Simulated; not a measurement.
# Ta: stress in a strained cell

Ta is deformed so: equal xx and yy strain of +1 %. What stress and forces result, by LAPW, PAW and all-electron datasets made for the crystal?

Computed with an electronic-structure code (DFT PBEsol, scalar-relativistic, unless a step's input says otherwise).

## 1. The structure to begin with

Symmetry: Im-3m, No. 229, cubic system. The conventional cell has a = 3.303 Å, b = 3.303 Å, c = 3.303 Å, α = 90.00°, β = 90.00°, γ = 90.00°. Around Ta (site symmetry m-3m) lie 8 Ta at 2.86 Å.

Coordinates:

```
Ta
1.0
    -1.65128    1.65128    1.65128
     1.65128   -1.65128    1.65128
     1.65128    1.65128   -1.65128
Ta
1
Direct
  0.00000 0.00000 0.00000
```

## 2. After the deformation

Space group Im-3m before, I4/mmm after.

## 3. Full-potential LAPW

input.yaml

```yaml
crystal:
  lattice:
    - [-1.6677928, 1.6677928, 1.65128]
    - [1.6677928, -1.6677928, 1.65128]
    - [1.6677928, 1.6677928, -1.65128]
  atoms:
    - { symbol: Ta, position: [0.0, 0.0, 0.0] }
kpoints:
  mp_grid: { grid: [17, 17, 17] }
  band_path:
    path:
      - [0.0, 0.0, 0.0]
      - [0.0, 0.0, 0.5]
      - [-0.5, 0.5, 0.5]
      - [0.0, 0.0, 0.0]
      - [0.4950740124, 0.4950740124, -0.4950740124]
      - [-0.4950740124, 0.5049259876, 0.4950740124]
      - [-0.5, 0.5, 0.5]
      - [0.0, 0.0, 0.5]
      - [0.25, 0.25, 0.25]
    npoints: 5
scf:
  occupations: { method: fermi_dirac, width: 0.08 }
hamiltonian:
  xc: pbesol
  pseudopotentials: { kind: all_electron, lapw: { basis_error: 0.0005 } }
output:
  forces: true
  stress: true
  eigenvalues: true
```

Launch:

```sh
$ dft run input.yaml --threads 1 --pin off --max-ram 3072MiB --backend cpu --events-out ev --progress --plain --runs-dir out
```

Log (excerpt; [...] marks lines left out):

```text
LAPW: plane waves up to 8.543 Å⁻¹, error target 5.0e-4 eV per atom; small_component_spin mean_spin; Ta in spheres of 1.440 Å, 43 of its electrons in bands, Dirac shells []
[...]
Pseudopotentials: kind: all_electron
Pseudopotential: Ta, LAPW, valence charge 43, Koelling and Harmon's equation, gaussian nucleus
Functional definition: PBEsol
[...]
Crystal: 1 atoms, lattice volume = 18.372 Å³
Basis set: ecut = 278.05079590114065 eV, 201 PW (Γ), exchange–correlation at level 2
Bands: 26, of which v1, the nominal top of the filled ones, is band 22 counted from 1 (21 counted from 0)
Symmetry: 16 space group operations
Space group: I4/mmm (ITA 139), of the structure as read, at distance tolerance 2.6e-5 Å
k-points: 405 of 4913
[...]
SCF iter   1: F=—  HF=-424443.534758 eV  |F-HF|=—  |Δ(HF+E_count)|=         —  Δρ=2.61e-2  dr2=8.36e-2  ethr=1.93e-4  ⟨swp⟩=2.9  Hψ=65132  notcnv=0
[...]
the basis was enlarged: its passes take 889.4 KiB over the memory plan, 1 of 1 planned eigensolver slots
[...]
SCF iter   8: F=-424443.374771 eV  HF=-424443.374771 eV  |F-HF|=2.21e-9  |Δ(HF+E_count)|=   1.66e-8  Δρ=6.21e-6  dr2=2.55e-9  ethr=8.30e-10  ⟨swp⟩=2.0  Hψ=31519  notcnv=0
[...]
NSCF: frozen V_eff on 41 k-points
SCF converged after 8 iterations
Free energy (F): -424443.374771 eV
[...]
E sigma→0 (E₀):  -424443.360683 eV
Entropy (-TS):   -0.028176 eV (-28.176 meV/atom)
Fermi energy:    24.107285 eV
[...]
--- Forces (eV/Å), atoms counted from 1 ---
  atom   1  Ta    -0.00000000     0.00000000     0.00000000
[...]
--- Stress (GPa, compression-positive) ---
       -7.852086       0.000000       0.000000
        0.000000      -7.852086       0.000000
        0.000000       0.000000      -6.897615
  P = ⅓ Tr σ = -7.5339 GPa (-75.339 kbar)
--- Band table (eV; the first three rows and the last of 405) ---
  k-point 0: bands = ["-369.9200", "-369.9200", "-369.9199", "-191.7068", "-191.7058", "-191.6884", "-191.6884", "-191.6876", "-43.0086", "-8.9758", "-8.9758", "-8.9739", "5.2071", "5.2073", "5.2073", "5.2536", "5.2536", "5.2559", "5.3054", "16.2668", "24.7365", "24.8597", "24.8597", [...]
[...]
```

Run time: 62 s. Hardware: 1 thread of Arm Neoverse V1, shared host; peak memory 0.68 GiB.

This run gives: pressure -7.53 GPa; no gap.

## 4. PAW on the default files

input.yaml

```yaml
crystal:
  lattice:
    - [-1.6677928, 1.6677928, 1.65128]
    - [1.6677928, -1.6677928, 1.65128]
    - [1.6677928, 1.6677928, -1.65128]
  atoms:
    - { symbol: Ta, position: [0.0, 0.0, 0.0] }
kpoints:
  mp_grid: { grid: [17, 17, 17] }
scf:
  occupations: { method: fermi_dirac, width: 0.08 }
hamiltonian:
  xc: pbesol
  pseudopotentials: { kind: paw }
output:
  forces: true
  stress: true
  eigenvalues: true
  efg: { contact_densities: true }
```

Launch:

```sh
$ dft run input.yaml --threads 1 --pin off --max-ram 3072MiB --backend cpu --events-out ev --progress --plain --runs-dir out
```

Log (excerpt; [...] marks lines left out):

```text
Ta: output.efg is read without spin–orbit coupling, which moves field gradients at and beside such atoms by some per cent and up to a factor of two; PAW files take it under magnetization.noncollinear and magnetization.spin_orbit
[...]
Pseudopotentials: kind: paw
Pseudopotential: Ta, paw, valence charge 13, recommended cutoff 420 eV (normal)
[... 1 set-up line as earlier in the session ...]
[...]
Crystal: 1 atoms, lattice volume = 18.372 Å³
Basis set: ecut = 420 eV, 369 PW (Γ), exchange–correlation on 40×40×40 points (8 copies of the dense FFT grid, shifted against one another)
Bands: 11, of which v1, the nominal top of the filled ones, is band 7 counted from 1 (6 counted from 0)
[... 2 set-up lines as earlier in the session ...]
k-points: 405 of 4913
[...]
SCF converged after 6 iterations
Free energy (F): -9806.496299 eV
[...]
E sigma→0 (E₀):  -9806.482230 eV
Entropy (-TS):   -0.028138 eV (-28.138 meV/atom)
Fermi energy:    18.061778 eV
[...]
--- Forces (eV/Å), atoms counted from 1 ---
  atom   1  Ta    -0.00000000    -0.00000000     0.00000000
[...]
--- Stress (GPa, compression-positive) ---
       -7.815293       0.000000       0.000000
        0.000000      -7.815293      -0.000000
        0.000000      -0.000000      -6.862329
  P = ⅓ Tr σ = -7.4976 GPa (-74.976 kbar)
--- PAW observables at the nuclei: V_zz in 10²¹ V/m², potentials from the cell's mean, atoms counted from 1 ---
  atom   1  Ta V_zz =    -0.692986   η = 0.0000   by run symmetry: allowed
            electrostatic potential = -14500.999742 V   contact ρ = 8144248.875070 e/Å³
--- Band table (eV; the first three rows and the last of 405) ---
  k-point 0: bands = ["-49.0398", "-15.0071", "-15.0071", "-15.0053", "10.2226", "18.6953", "18.8186", "18.8186", "21.8899", "22.0603", "32.5557"]
[...]
```

Run time: 5.6 s. Hardware: 1 thread of Arm Neoverse V1, shared host; peak memory 0.39 GiB.

This run gives: pressure -7.50 GPa; no gap; Vzz Ta -0.69 (η = 0.00) (10²¹ V/m²).

## 5. Datasets made for this crystal

input.yaml, as its differences from that of step 4:

```diff
@@ -13,3 +13,3 @@
   xc: pbesol
-  pseudopotentials: { kind: paw }
+  pseudopotentials: { kind: all_electron, datasets: crystal }
 output:
```

Launch:

```sh
$ dft run input.yaml --threads 1 --pin off --max-ram 3072MiB --backend cpu --events-out ev --progress --plain --runs-dir out
```

Log (excerpt; [...] marks lines left out):

```text
[...]
Ta: output.efg is read without spin–orbit coupling, which moves field gradients at and beside such atoms by some per cent and up to a factor of two; PAW files take it under magnetization.noncollinear and magnetization.spin_orbit
[...]
[... 1 set-up line as earlier in the session ...]
Pseudopotential: Ta, paw, valence charge 27, recommended cutoff 240 eV (normal), Koelling and Harmon's equation, gaussian nucleus
[... 1 set-up line as earlier in the session ...]
[...]
Crystal: 1 atoms, lattice volume = 18.372 Å³
Basis set: ecut = 240 eV, 141 PW (Γ), exchange–correlation on 30×30×30 points (8 copies of the dense FFT grid, shifted against one another)
Bands: 11, of which v1, the nominal top of the filled ones, is band 7 counted from 1 (6 counted from 0)
[... 2 set-up lines as earlier in the session ...]
k-points: 405 of 4913
[...]
Fermi energy:    24.107306 eV
[...]
  The terms above E_closure are by the made datasets' own strengths, without shells solved beside the bands.
--- Forces (eV/Å), atoms counted from 1 ---
  atom   1  Ta     0.00000000    -0.00000000     0.00000000
[...]
--- Stress (GPa, compression-positive) ---
       -7.851312       0.000000       0.000000
        0.000000      -7.851312      -0.000000
        0.000000      -0.000000      -6.896807
  P = ⅓ Tr σ = -7.5331 GPa (-75.331 kbar)
  It holds what live shells' own plane waves past their cutoff add
--- PAW observables at the nuclei: V_zz in 10²¹ V/m², potentials from the cell's mean, atoms counted from 1 ---
  atom   1  Ta V_zz =    -0.663536   η = 0.0000   by run symmetry: allowed
            electrostatic potential = -14498.200559 V   contact ρ = 8140270.718424 e/Å³
--- Band table (eV; the first three rows and the last of 405) ---
  k-point 0: bands = ["-43.0086", "-8.9757", "-8.9757", "-8.9739", "16.2668", "24.7365", "24.8597", "24.8597", "27.9310"]
[...]
```

Wall time 36 s (1 thread of Arm Neoverse V1, shared host); peak memory 0.81 GiB.

In short: pressure -7.53 GPa; no gap; Vzz Ta -0.66 (η = 0.00) (10²¹ V/m²).

## 6. Side by side

Stress (GPa, compression positive):

```
          method     xx     yy     zz    yz    xz    xy
            LAPW  -7.85  -7.85  -6.90  0.00  0.00  0.00
             PAW  -7.82  -7.82  -6.86  0.00  0.00  0.00
crystal datasets  -7.85  -7.85  -6.90  0.00  0.00  0.00
```

| method | pressure (GPa) | Vzz Ta (10²¹ V/m²) | SCF cycles, all passes |
| --- | --- | --- | --- |
| LAPW | -7.53 | – | 8 |
| PAW | -7.50 | -0.69 | 6 |
| crystal datasets | -7.53 | -0.66 | 7 |

## 7. What came out

```
                                 quantity                                              value
                                 pressure  LAPW -7.53, PAW -7.50, crystal datasets -7.53 GPa
largest shear or deviatoric stress (LAPW)                                           0.64 GPa
```

What this shows: The largest part of the stress beyond the pressure is 0.64 GPa in size, in the zz component. No run of the undeformed cell stands beside it, so the pressure holds what the given cell had before the change. PAW: stress within 0.04 GPa of LAPW. Crystal datasets: stress within 0.01 GPa of LAPW. Spin-orbit coupling is left out, though the cell holds Ta; in elements this heavy it can shift bands and gaps by tenths of an eV.
